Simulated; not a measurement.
# BHO2: properties at the relaxed cell, part 3 of 4

Aim: for BHO2, relax it again with other functionals.

DFT PBE+D3(BJ), scalar-relativistic, plane waves, PAW. Steps at another level of theory say so in their titles or inputs.

## Step 4: Relaxing with LDA

input.yaml, as its differences from that of step 3:

```diff
@@ -59,3 +59,3 @@
 hamiltonian:
-  xc: pbe
+  xc: lda
 scf:
@@ -66,2 +66,6 @@
   eigenvalues: true
+  write_density: true
+  write_potential: true
+  elf: true
+  volumetric_format: npy
 relax:
```

Run with:

```bash
$ dft run input.yaml --threads 8 --pin off --max-ram 22528MiB --backend cpu --events-out ev --progress --plain --runs-dir out
```

The program printed:

```text
Warning: RAYON_NUM_THREADS=8 ignored (pool sized by the plan → 8); use --threads N
Engine: dft, x86_64-unknown-linux-gnu
Pseudopotentials: kind: paw
Pseudopotential: B, paw, valence charge 3, recommended cutoff 420 eV (normal), B.paw
Pseudopotential: H, paw, valence charge 1, recommended cutoff 420 eV (normal), H.paw
Pseudopotential: O, paw, valence charge 6, recommended cutoff 420 eV (normal), O.paw
Functional definition: SPW92
  exchange = slater_x
  correlation = pw_c
Crystal: 48 atoms, lattice volume = 484.588 Å³
Basis set: ecut = 420 eV, 9483 PW (Γ)
Bands: 144, of which v1, the nominal top of the filled ones, is band 96 counted from 1 (95 counted from 0)
Symmetry: 8 space group operations
Space group: Pnma (ITA 62), of the structure as read, at distance tolerance 7.9e-5 Å
k-points: 27 of 64
Non-local potential: B, projectors of the file, l = 0: 2, l = 1: 2, l = 2: 1
Non-local potential: H, projectors of the file, l = 0: 2, l = 1: 1
Non-local potential: O, projectors of the file, l = 0: 2, l = 1: 2, l = 2: 1
PAW form: soft (Blöchl's): semilocal exchange-correlation on the pseudo side does not see the compensation charge
PAW frozen core: B, regenerated for the run's functional, and the local potential with it (the file was generated under x = pbe(κ = 0.804, μ = 0.2195149727645171), c = pbe(β = 0.06672455060314922))
PAW frozen core: O, regenerated for the run's functional, and the local potential with it (the file was generated under x = pbe(κ = 0.804, μ = 0.2195149727645171), c = pbe(β = 0.06672455060314922))
PAW one-centre angular grid: B, 110 points (default); XC on 64 Gauss nodes
PAW one-centre angular grid: H, 110 points (default); XC on 64 Gauss nodes
PAW one-centre angular grid: O, 110 points (default); XC on 64 Gauss nodes
Initial density: superposition of atomic densities (neutral atoms: chi_scale 0, normalization atom), corrected by the library's trained network
Initial wavefunctions: pseudopotential atomic-orbital guess
Functional: x = slater, c = lda
SCF iter   1: F=—  HF=-15342.843688 eV  |F-HF|=—  |Δ(HF+E_count)|=         —  Δρ=1.13e-2  dr2=5.45e-1  ethr=1.77e-3  ⟨swp⟩=6.3  Hψ=17299  notcnv=0  defer=475
preconditioner: auto → Resta (q_TF=auto, 2.338 Å⁻¹)  ε∞=2.8  [insulator: Δε(μ)=5.691 eV  Ē_g=17.399 eV  σ=0.020 eV  W_gap=1.00  n_scr=110 (ndim 8)  ℏωp=23.4 eV  f_vac=0.184  D(μ)=0.00/eV (n_scr^D=0)  ε∞_Penn≈2.8]
SCF iter   2: F=—  HF=-15342.693243 eV  |F-HF|=—  |Δ(HF+E_count)|=   1.50e-1  Δρ=3.84e-3  dr2=4.54e-2  ethr=2.84e-4  ⟨swp⟩=2.4  Hψ=6627  notcnv=0  defer=1079
SCF iter   3: F=—  HF=-15342.683419 eV  |F-HF|=—  |Δ(HF+E_count)|=   9.82e-3  Δρ=1.78e-3  dr2=1.43e-2  ethr=2.36e-5  ⟨swp⟩=2.0  Hψ=4874  notcnv=0  defer=1079
SCF iter   4: F=—  HF=-15342.680535 eV  |F-HF|=—  |Δ(HF+E_count)|=   2.88e-3  Δρ=3.27e-4  dr2=3.99e-4  ethr=7.46e-6  ⟨swp⟩=2.7  Hψ=6003  notcnv=0  defer=1079
SCF iter   5: F=—  HF=-15342.680663 eV  |F-HF|=—  |Δ(HF+E_count)|=   1.28e-4  Δρ=2.19e-4  dr2=1.68e-4  ethr=2.08e-7  ⟨swp⟩=2.0  Hψ=5405  notcnv=0  defer=1079
SCF iter   6: F=—  HF=-15342.680655 eV  |F-HF|=—  |Δ(HF+E_count)|=   8.30e-6  Δρ=2.80e-5  dr2=3.03e-6  ethr=8.73e-8  ⟨swp⟩=2.0  Hψ=5034  notcnv=0  defer=1079
SCF iter   7: F=—  HF=-15342.680967 eV  |F-HF|=—  |Δ(HF+E_count)|=   3.12e-4  Δρ=7.95e-6  dr2=2.84e-7  ethr=1.58e-9  ⟨swp⟩=2.0  Hψ=4935  notcnv=0  defer=1079
SCF iter   8: F=—  HF=-15342.680968 eV  |F-HF|=—  |Δ(HF+E_count)|=   2.09e-7  Δρ=6.70e-6  dr2=1.66e-7  ethr=5.21e-11  ⟨swp⟩=22.0  Hψ=36787  notcnv=0
SCF iter   9: F=-15342.680968 eV  HF=-15342.680968 eV  |F-HF|=1.71e-9  |Δ(HF+E_count)|=   2.67e-8  Δρ=9.87e-7  dr2=5.14e-9  ethr=5.21e-11  ⟨swp⟩=9.3  Hψ=21646  notcnv=0
SCF 1 converged in 9 iterations: F = -15342.680968 eV  dr2 = 5.14e-9
relax step   1: F+E_penalty+E_count = -15342.68096755 eV  Δ(F+E_penalty+E_count) = +0.000e0 eV  max|allowed force component| = 6.702e-1 eV/Å  Δτ_max = 0.0000 Å  P = -4.115 GPa  Ω = 484.588 Å³  (9 SCF iters, dr2 threshold 1.00e-7 eV, accepted)
[... from here on, the SCF cycles and remarks between the steps are left out, and one step in 2 is shown ...]
relax step   2: F+E_penalty+E_count = -15343.24059839 eV  Δ(F+E_penalty+E_count) = -5.596e-1 eV  max|allowed force component| = 4.404e-1 eV/Å  Δτ_max = 0.0303 Å  P = -1.036 GPa  Ω = 449.635 Å³  energy of the carried Pulay correction = +2.080e-1 eV  (7 SCF iters, dr2 threshold 4.80e-6 eV, accepted)
relax step   4: F+E_penalty+E_count = -15343.45204277 eV  Δ(F+E_penalty+E_count) = -2.973e-2 eV  max|allowed force component| = 1.943e-1 eV/Å  Δτ_max = 0.0328 Å  P = +0.668 GPa  Ω = 437.125 Å³  energy of the carried Pulay correction = +2.863e-1 eV  (6 SCF iters, dr2 threshold 9.02e-7 eV, accepted)
relax step   6: F+E_penalty+E_count = -15343.44306008 eV  Δ(F+E_penalty+E_count) = +8.983e-3 eV  max|allowed force component| = 6.927e-2 eV/Å  Δτ_max = 0.0153 Å  P = -0.080 GPa  Ω = 440.014 Å³  energy of the carried Pulay correction = +2.680e-1 eV  (9 SCF iters, accepted)
relax step   8: F+E_penalty+E_count = -15343.44724175 eV  Δ(F+E_penalty+E_count) = -1.716e-3 eV  max|allowed force component| = 4.312e-3 eV/Å  Δτ_max = 0.0031 Å  P = +0.001 GPa  Ω = 439.437 Å³  energy of the carried Pulay correction = +2.716e-1 eV  (7 SCF iters, dr2 threshold 7.97e-9 eV, accepted)
relax step  10: F+E_penalty+E_count = -15343.36687149 eV  Δ(F+E_penalty+E_count) = -9.607e-2 eV  max|allowed force component| = 6.841e-2 eV/Å  Δτ_max = 0.0144 Å  P = -0.044 GPa  Ω = 428.177 Å³  energy of the carried Pulay correction = +7.516e-2 eV  (6 SCF iters, dr2 threshold 1.08e-6 eV, accepted)
relax step  12: F+E_penalty+E_count = -15343.36904769 eV  Δ(F+E_penalty+E_count) = -1.102e-4 eV  max|allowed force component| = 1.032e-2 eV/Å  Δτ_max = 0.0049 Å  P = +0.009 GPa  Ω = 428.050 Å³  energy of the carried Pulay correction = +7.525e-2 eV  (6 SCF iters, dr2 threshold 2.11e-8 eV, accepted)
relax step  14: F+E_penalty+E_count = -15343.30290461 eV  Δ(F+E_penalty+E_count) = +6.641e-2 eV  max|allowed force component| = 2.831e-3 eV/Å  Δτ_max = 0.0000 Å  P = -0.150 GPa  Ω = 427.998 Å³  stress off target by 2.71e-1 GPa  SCF on the basis re-selected at this cell (its energy is not comparable with the rows above)  (6 SCF iters)
relax step  16: F+E_penalty+E_count = -15343.33195943 eV  Δ(F+E_penalty+E_count) = -5.850e-4 eV  max|allowed force component| = 5.092e-3 eV/Å  Δτ_max = 0.0020 Å  P = -0.001 GPa  Ω = 424.308 Å³  energy of the carried Pulay correction = +2.606e-2 eV  (6 SCF iters, dr2 threshold 7.46e-9 eV, accepted)
relax step  18: F+E_penalty+E_count = -15343.30632060 eV  Δ(F+E_penalty+E_count) = +2.568e-2 eV  max|allowed force component| = 2.409e-3 eV/Å  Δτ_max = 0.0000 Å  P = -0.040 GPa  Ω = 424.305 Å³  stress off target by 1.23e-1 GPa  SCF on the basis re-selected at this cell (its energy is not comparable with the rows above)  (5 SCF iters)
relax step  20: F+E_penalty+E_count = -15343.30733562 eV  Δ(F+E_penalty+E_count) = +9.916e-3 eV  max|allowed force component| = 2.092e-3 eV/Å  Δτ_max = 0.0000 Å  P = -0.017 GPa  Ω = 422.876 Å³  stress off target by 4.93e-2 GPa  SCF on the basis re-selected at this cell (its energy is not comparable with the rows above)  (4 SCF iters)
[... 1 line left out ...]
SCF converged after 4 iterations
Free energy (F): -15343.307336 eV
Harris-Foulkes:  -15343.307336 eV  (|F-HF|=1.46e-11)
Internal energy: -15343.307336 eV  (E = F + TS)
E sigma→0 (E₀):  -15343.307336 eV
Fermi energy:    3.944032 eV
--- Per-component energies (eV) ---
  E_band       = -1215.484532
  E_kinetic    = 4971.838446
  E_local      = -12396.344640  (includes V_loc(G=0)·N_el)
  E_nonlocal   = 1378.842555
  E_hartree    = 4297.446395
  E_xc         = -2209.463062
  E_vxc        = -2806.325617  (∫ρ·V_xc dr)
  E_paw        = -4434.855907  (= ΣΔE_a)
  E_vpaw       = -958.437308  (= ΣTr[D̂ρ^β])
  E_aug_tail   = 0.050202  (compensation charges beyond the density's cutoff)
  E_ewald      = -6953.697452
  E_core_change = 2.876127  (= ΣΔE_core)
  E_smearing   = -0.000000  (= −TS)
  E_closure    = -0.000000  (closes the sum)
  Σ components = -15343.307336   (vs F -15343.307336, Δ=0.00e0)
--- Forces (eV/Å), atoms counted from 1 ---
  atom   1  B      0.00192552    -0.00000000    -0.00027005
  atom   2  B      0.00192552     0.00000000     0.00027005
  atom   3  B     -0.00192552     0.00000000     0.00027005
  atom   4  B     -0.00192552     0.00000000    -0.00027005
  atom   5  B      0.00120828    -0.00000000    -0.00041306
  atom   6  B      0.00120828    -0.00000000     0.00041306
  atom   7  B     -0.00120828     0.00000000     0.00041306
  atom   8  B     -0.00120828     0.00000000    -0.00041306
  atom   9  B      0.00151099     0.00000000     0.00070080
  atom  10  B      0.00151099     0.00000000    -0.00070080
  atom  11  B     -0.00151099     0.00000000    -0.00070080
  atom  12  B     -0.00151099     0.00000000     0.00070080
  atom  13  H      0.00073862     0.00000000    -0.00004046
  atom  14  H      0.00073862     0.00000000     0.00004046
  atom  15  H     -0.00073862     0.00000000     0.00004046
  atom  16  H     -0.00073862     0.00000000    -0.00004046
  atom  17  H     -0.00141990     0.00000000    -0.00153273
  atom  18  H     -0.00141990     0.00000000     0.00153273
  atom  19  H      0.00141990     0.00000000     0.00153273
  atom  20  H      0.00141990    -0.00000000    -0.00153273
  atom  21  H      0.00051131     0.00000000    -0.00167129
  atom  22  H      0.00051131     0.00000000     0.00167129
  atom  23  H     -0.00051131     0.00000000     0.00167129
  atom  24  H     -0.00051131     0.00000000    -0.00167129
  atom  25  O      0.00012675     0.00000000    -0.00119792
  atom  26  O      0.00012675     0.00000000     0.00119792
  atom  27  O     -0.00012675     0.00000000     0.00119792
  atom  28  O     -0.00012675     0.00000000    -0.00119792
  atom  29  O     -0.00209178     0.00000000    -0.00054236
  atom  30  O     -0.00209178     0.00000000     0.00054236
  atom  31  O      0.00209178     0.00000000     0.00054236
  atom  32  O      0.00209178     0.00000000    -0.00054236
  atom  33  O     -0.00171164    -0.00000000    -0.00045097
  atom  34  O     -0.00171164    -0.00000000     0.00045097
  atom  35  O      0.00171164     0.00000000     0.00045097
  atom  36  O      0.00171164    -0.00000000    -0.00045097
  atom  37  O     -0.00191645     0.00000000     0.00058012
  atom  38  O     -0.00191645     0.00000000    -0.00058012
  atom  39  O      0.00191645    -0.00000000    -0.00058012
  atom  40  O      0.00191645     0.00000000     0.00058012
  atom  41  O     -0.00089015     0.00000000    -0.00196555
  atom  42  O     -0.00089015     0.00000000     0.00196555
  atom  43  O      0.00089015     0.00000000     0.00196555
  atom  44  O      0.00089015     0.00000000    -0.00196555
  atom  45  O      0.00148581     0.00000000     0.00087222
  atom  46  O      0.00148581     0.00000000    -0.00087222
  atom  47  O     -0.00148581     0.00000000    -0.00087222
  atom  48  O     -0.00148581     0.00000000     0.00087222
  max |Σ_I F_I| component: 4.34e-19 eV/Å
--- Stress (GPa, compression-positive) ---
        0.004433       0.000000       0.000000
        0.000000      -0.049347       0.000000
        0.000000       0.000000      -0.006132
  P = ⅓ Tr σ = -0.0170 GPa (-0.170 kbar)
--- Band table (eV; the first three rows and the last of 27) ---
[... 4 lines left out ...]
--- Relaxed structure (16 steps of the walk, 15 accepted, 4 SCFs on fresh bases) ---
  F+E_penalty+E_count = -15343.30733562 eV   max|allowed force component| = 2.092e-3 eV/Å   (the final SCF, on the basis selected at the relaxed cell)
  cell:  # Å, volume = 422.8756 Å³
    - [9.371641469423656, 0.0, 0.0]
    - [0.0, 5.807508131107739, 0.0]
    - [0.0, 0.0, 7.769752100965408]
  atoms:
    - { symbol: B, position: [0.6700603297060097, 0.25, 0.5033658311129299] }
    - { symbol: B, position: [0.17006032970600962, 0.25, 0.9966341688870696] }
    - { symbol: B, position: [0.32993967029399035, 0.7499999999999999, 0.49663416888707] }
    - { symbol: B, position: [0.8299396702939905, 0.7499999999999999, 0.003365831112929996] }
    - { symbol: B, position: [0.9225702436596454, 0.25, 0.5012925676133715] }
    - { symbol: B, position: [0.4225702436596451, 0.25, 0.9987074323866283] }
    - { symbol: B, position: [0.07742975634035487, 0.7499999999999999, 0.49870743238662846] }
    - { symbol: B, position: [0.577429756340355, 0.7499999999999999, 0.001292567613371586] }
    - { symbol: B, position: [0.795154903892451, 0.25, 0.23836667336777417] }
    - { symbol: B, position: [0.2951549038924509, 0.25, 0.26163332663222577] }
    - { symbol: B, position: [0.20484509610754922, 0.7499999999999999, 0.7616333266322258] }
    - { symbol: B, position: [0.7048450961075492, 0.7499999999999999, 0.7383666733677742] }
    - { symbol: H, position: [0.9522593712775625, 0.25, 0.971275100111109] }
    - { symbol: H, position: [0.45225937127756216, 0.25, 0.528724899888891] }
    - { symbol: H, position: [0.04774062872243784, 0.7499999999999999, 0.028724899888891087] }
    - { symbol: H, position: [0.547740628722438, 0.7499999999999999, 0.4712751001111089] }
    - { symbol: H, position: [0.7009633520235484, 0.25, 0.005763086521017862] }
    - { symbol: H, position: [0.2009633520235482, 0.25, 0.4942369134789821] }
    - { symbol: H, position: [0.29903664797645174, 0.7499999999999999, 0.994236913478982] }
    - { symbol: H, position: [0.7990366479764518, 0.7499999999999999, 0.505763086521018] }
    - { symbol: H, position: [0.04583842564806553, 0.25, 0.7142690864960669] }
    - { symbol: H, position: [0.5458384256480656, 0.25, 0.7857309135039331] }
    - { symbol: H, position: [0.9541615743519343, 0.7499999999999999, 0.28573091350393304] }
    - { symbol: H, position: [0.45416157435193455, 0.7499999999999999, 0.21426908649606696] }
    - { symbol: O, position: [0.5465505005117964, 0.25, 0.5937540983393845] }
    - { symbol: O, position: [0.04655050051179639, 0.25, 0.9062459016606155] }
    - { symbol: O, position: [0.4534494994882037, 0.7499999999999999, 0.4062459016606156] }
    - { symbol: O, position: [0.9534494994882039, 0.7499999999999999, 0.0937540983393844] }
    - { symbol: O, position: [0.7968343176119596, 0.25, 0.5932719078064785] }
    - { symbol: O, position: [0.2968343176119594, 0.25, 0.9067280921935215] }
    - { symbol: O, position: [0.2031656823880406, 0.7499999999999999, 0.40672809219352146] }
    - { symbol: O, position: [0.7031656823880407, 0.7499999999999999, 0.09327190780647841] }
    - { symbol: O, position: [0.05074994084553775, 0.25, 0.5814172929135115] }
    - { symbol: O, position: [0.5507499408455375, 0.25, 0.9185827070864885] }
    - { symbol: O, position: [0.9492500591544619, 0.7499999999999999, 0.41858270708648837] }
    - { symbol: O, position: [0.44925005915446253, 0.7499999999999999, 0.08141729291351162] }
    - { symbol: O, position: [0.6698125716788098, 0.25, 0.3278447909373529] }
    - { symbol: O, position: [0.16981257167880948, 0.25, 0.17215520906264706] }
    - { symbol: O, position: [0.33018742832119063, 0.7499999999999999, 0.6721552090626471] }
    - { symbol: O, position: [0.8301874283211904, 0.7499999999999999, 0.8278447909373527] }
    - { symbol: O, position: [0.9206595628262497, 0.25, 0.325886399066707] }
    - { symbol: O, position: [0.4206595628262494, 0.25, 0.1741136009332929] }
    - { symbol: O, position: [0.07934043717375056, 0.7499999999999999, 0.6741136009332929] }
    - { symbol: O, position: [0.5793404371737506, 0.7499999999999999, 0.825886399066707] }
    - { symbol: O, position: [0.7991316138433909, 0.25, 0.06360844087072944] }
    - { symbol: O, position: [0.29913161384339076, 0.25, 0.43639155912927047] }
    - { symbol: O, position: [0.2008683861566093, 0.7499999999999999, 0.9363915591292706] }
    - { symbol: O, position: [0.7008683861566094, 0.7499999999999999, 0.5636084408707294] }
```

Run time: 14 min. Hardware: 8 threads of Intel Xeon at 2.50GHz (Skylake/Cascade Lake), shared host; peak memory 3.8 GiB.

Step by step:

```
step  energy from step 1 (eV/cell)  largest force component (eV/Å)  pressure (GPa)  volume (Å³)
   1                        0.0000                          0.6702           -4.12       484.59
   2                       -0.5596                          0.4404           -1.04       449.64
   3                       -0.7413                          0.1201            0.25       438.94
   4                       -0.7711                          0.1943            0.67       437.12
   5                       -0.7612                          0.2141           -0.12       438.35
   6                       -0.7621                          0.0693           -0.08       440.01
   7                       -0.7646                          0.0113            0.00       439.70
   8                       -0.7663                          0.0043            0.00       439.44
   9                       -0.5898                          0.0092           -0.64       439.44
  10                       -0.6859                          0.0684           -0.04       428.18
  11                       -0.6880                          0.0184            0.00       428.01
  12                       -0.6881                          0.0103            0.01       428.05
  13                       -0.6883                          0.0024           -0.01       428.00
  14                       -0.6219                          0.0028           -0.15       428.00
  15                       -0.6504                          0.0109           -0.01       424.40
  16                       -0.6510                          0.0051            0.00       424.31
  17                       -0.6510                          0.0023            0.00       424.31
  18                       -0.6254                          0.0024           -0.04       424.31
  19                       -0.6363                          0.0021           -0.01       422.88
  20                       -0.6264                          0.0021           -0.02       422.88
```

Step 1 is the start. Steps 9, 14, 18, 20 each repeat the geometry before them on a plane-wave basis chosen anew, so the energy can jump there without any move. Step 5 was tried and not accepted.

|  | before | after | change |
| --- | --- | --- | --- |
| a (Å) | 9.626 | 9.372 | -2.6 % |
| b (Å) | 6.255 | 5.808 | -7.2 % |
| c (Å) | 8.048 | 7.770 | -3.5 % |
| volume (Å³/atom) | 10.10 | 8.81 | -12.7 % |
| shortest distance (Å) | 0.992 | 1.018 | +2.6 % |
| space group (0.01 Å) | Pnma | Pnma | same |

The run keeps the 8 symmetry operations of the start, so it could not have lowered the symmetry.

Density in a lattice plane of the grid's cell (edges 9.37 and 7.77 Å, at 0.250 of the third edge), which holds B and H and O.

Ten even steps from ' ' (0.02 e/Å³) to '@' (7.19 e/Å³):
```
==%%++::  ..==%%++::  ..==@@##..              ..
--%%++..    ==%%++..    ::**==..                
  ....        ..          ::..                  
                                                
  ::..                    ....        ..        
::##==..                ==%%++..    --%%++..    
==@@##..              ..==%%**::....==%%**::  ..
..::..    ..::==::    ..........  ..........  ..
          ..++@@##..          ......      ......
            ::++--            --**==..    --**--
..          ......            ++@@**::  ..++@@**
      ..::::..  ..::::..      ..::::..  ..::::..
      ++@@**::  ..++@@**..          ......      
      --**==..    --**--            ::==--      
      ......      ......          ..==@@##..    
........  ..........  ....::..    ::::--::    ..
```
Columns run along the first of these edges and rows up along the second, over one cell in 24 and 16 even steps from the bottom left corner. Atoms in the plane (fractional): B at (0.67, 0.50), B at (0.17, 1.00), B at (0.92, 0.50), B at (0.42, 1.00), B at (0.80, 0.24), B at (0.30, 0.26), H at (0.95, 0.97), H at (0.45, 0.53), H at (0.70, 0.01), H at (0.20, 0.49), H at (0.05, 0.71), H at (0.55, 0.79), O at (0.55, 0.59), O at (0.05, 0.91), O at (0.80, 0.59), O at (0.30, 0.91), O at (0.05, 0.58), O at (0.55, 0.92), O at (0.67, 0.33), O at (0.17, 0.17), O at (0.92, 0.33), O at (0.42, 0.17), O at (0.80, 0.06), O at (0.30, 0.44).

ELF in the same plane.

Ten even steps from ' ' (0.00) to '@' (0.93):
```
%%==%%%%..##%%++##%%::##%%==##%%----++++++::++@@
%%**##**..++%%**%%##..==####%%##--          ::**
##%%##--  --%%@@%%==  ::##@@%%==              --
--**--      ==**==..    --++--      ==**++      
##@@%%==              --##%%##--  --%%@@%%++  ..
##**%%##--          ::**%%**##**..++%%**%%##..==
%%==##@@----==++++::++@@%%++##%%::##%%==##%%::##
####%%++++@@@@%%@@**==@@%%####==  ::##**##==  ::
....::..==%%##--##%%--........++%%**::  ..++%%++
**..      ==##%%%%++..    ..**%%####++..==####%%
@@::  ::::::--++==::::--  ..%%%%==##%%--##%%--%%
**  ++%%%%%%++  ==%%%%@@**  ++%%%%%%++  ==%%%%@@
  ..%%@@==##%%--####==%%%%::  ::::::--++==::::--
    **%%####++..==####%%**..      --##%%%%++..  
......++##**::  ..++##++::..::..==%%##--##%%::..
%%####--  ::######==  ::##%%%%++++@@@@%%@@##--@@
```
Columns run along the first of these edges and rows up along the second, over one cell in 24 and 16 even steps from the bottom left corner. Atoms in the plane (fractional): B at (0.67, 0.50), B at (0.17, 1.00), B at (0.92, 0.50), B at (0.42, 1.00), B at (0.80, 0.24), B at (0.30, 0.26), H at (0.95, 0.97), H at (0.45, 0.53), H at (0.70, 0.01), H at (0.20, 0.49), H at (0.05, 0.71), H at (0.55, 0.79), O at (0.55, 0.59), O at (0.05, 0.91), O at (0.80, 0.59), O at (0.30, 0.91), O at (0.05, 0.58), O at (0.55, 0.92), O at (0.67, 0.33), O at (0.17, 0.17), O at (0.92, 0.33), O at (0.42, 0.17), O at (0.80, 0.06), O at (0.30, 0.44).

Both are smooth fields of the valence electrons: close to the nuclei they are not physical.

The highest ELF values outside the cores: 0.95 at H; 0.90 beside O, off the lines to its neighbours, 0.6 Å from O; 0.89 on the B–O line, 0.6 Å from B.

(Continued in part 4 of 4.)
